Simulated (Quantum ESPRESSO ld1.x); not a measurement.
# Ionisation of F⁺: one atom, several choices of relativity

How much does the choice of relativity matter for taking an electron from F⁺? Both F⁺ ([He] 2s2 2p4) and F²⁺ ([He] 2s2 2p3) are run for each choice.

Program: Quantum ESPRESSO ld1.x 7.5. Level of theory: Kohn-Sham, revPBE, spin-unpolarised, spherical densities. These are calculated values, not measurements, unless marked.

## (1) Starting point

| Item | Value |
| --- | --- |
| element | fluorine (Z = 9) |
| charge | +1 |
| electrons | 8 |
| configuration | [He] 2s2 2p4 |
| ion | F²⁺, [He] 2s2 2p3 |
| choices | non-relativistic; scalar-relativistic; Dirac, 2j+1 shares; Dirac, low j first |

## (2) non-relativistic: F⁺

ld1.in reads:

```fortran
 &input
    atom='F',
    iswitch=1,
    rel=0,
    dft='REVPBE',
    config='[He] 2s2 2p4',
    relpert=.true.,
    verbosity='high',
    prefix='ld1',
    max_out_wfc=37,
    file_charge='ld1.rho',
 /
```

## (3) non-relativistic: F²⁺

ld1.in: that of step 2 with these lines changed.

```diff
@@ -5,3 +5,3 @@
     dft='REVPBE',
-    config='[He] 2s2 2p4',
+    config='[He] 2s2 2p3',
     relpert=.true.,
```

## (4) scalar-relativistic: F⁺

ld1.in reads:

```fortran
 &input
    atom='F',
    iswitch=1,
    rel=1,
    dft='REVPBE',
    config='[He] 2s2 2p4',
    verbosity='high',
    prefix='ld1',
    max_out_wfc=37,
    file_charge='ld1.rho',
 /
```

## (5) scalar-relativistic: F²⁺

ld1.in: that of step 4 with these lines changed.

```diff
@@ -5,3 +5,3 @@
     dft='REVPBE',
-    config='[He] 2s2 2p4',
+    config='[He] 2s2 2p3',
     verbosity='high',
```

## (6) Dirac, 2j+1 shares: F⁺

ld1.in reads:

```fortran
 &input
    atom='F',
    iswitch=1,
    rel=2,
    dft='REVPBE',
    config='[He] 2s2 2p4',
    rel_dist='average',
    verbosity='high',
    lsmall=.true.,
    prefix='ld1',
    max_out_wfc=37,
    file_charge='ld1.rho',
 /
```

## (7) Dirac, 2j+1 shares: F²⁺

ld1.in: that of step 6 with these lines changed.

```diff
@@ -5,3 +5,3 @@
     dft='REVPBE',
-    config='[He] 2s2 2p4',
+    config='[He] 2s2 2p3',
     rel_dist='average',
```

## (8) Dirac, low j first: F⁺

ld1.in: that of step 7 with these lines changed.

```diff
@@ -5,4 +5,4 @@
     dft='REVPBE',
-    config='[He] 2s2 2p3',
-    rel_dist='average',
+    config='[He] 2s2 2p4',
+    rel_dist='energy',
     verbosity='high',
```

## (9) Dirac, low j first: F²⁺

ld1.in: that of step 8 with these lines changed.

```diff
@@ -5,3 +5,3 @@
     dft='REVPBE',
-    config='[He] 2s2 2p4',
+    config='[He] 2s2 2p3',
     rel_dist='energy',
```

Before running it: what results should come out? Wanted: for each run, relativity; E(F⁺); Δ-SCF; −ε(HOMO); <r> HOMO; error.

As calculated:

```tsv
relativity	E(F⁺) (hartree)	Δ-SCF (eV)	−ε(HOMO) (eV)	<r> HOMO (bohr)	error (eV)	time, both runs
non-relativistic	-99.0043	38.333	28.256	0.9836	+3.36	2.3 s
scalar-relativistic	-99.0985	38.323	28.247	0.9834	+3.35	2.4 s
Dirac, 2j+1 shares	-99.098	38.323	28.220	0.9840	+3.35	2.4 s
Dirac, low j first	-99.100	38.286	28.213	0.9841	+3.31	2.3 s
```

The NIST Atomic Spectra Database lists 34.971 eV (measured). Nearest is Dirac, low j first (+3.31 eV off), farthest non-relativistic (+3.36 eV). The ionisation energies span 0.05 eV, the total energies of F⁺ 2.61 eV: most of the change in the total cancels in the difference. From the non-relativistic level to Dirac, low j first the 1s level goes from -683.70 to -684.38 eV and the ionisation energy moves by -0.05 eV. Spin polarisation and multiplet splitting of open shells are left out at every level.

**Sources of the measured values.**

From NIST Atomic Spectra Database: ionisation energy of F⁺ 34.9708 eV.

Time and hardware: 8 timed runs behind this took 0.81 to 1.5 s of wall time each (median 1.2 s), on one thread (processor not recorded).
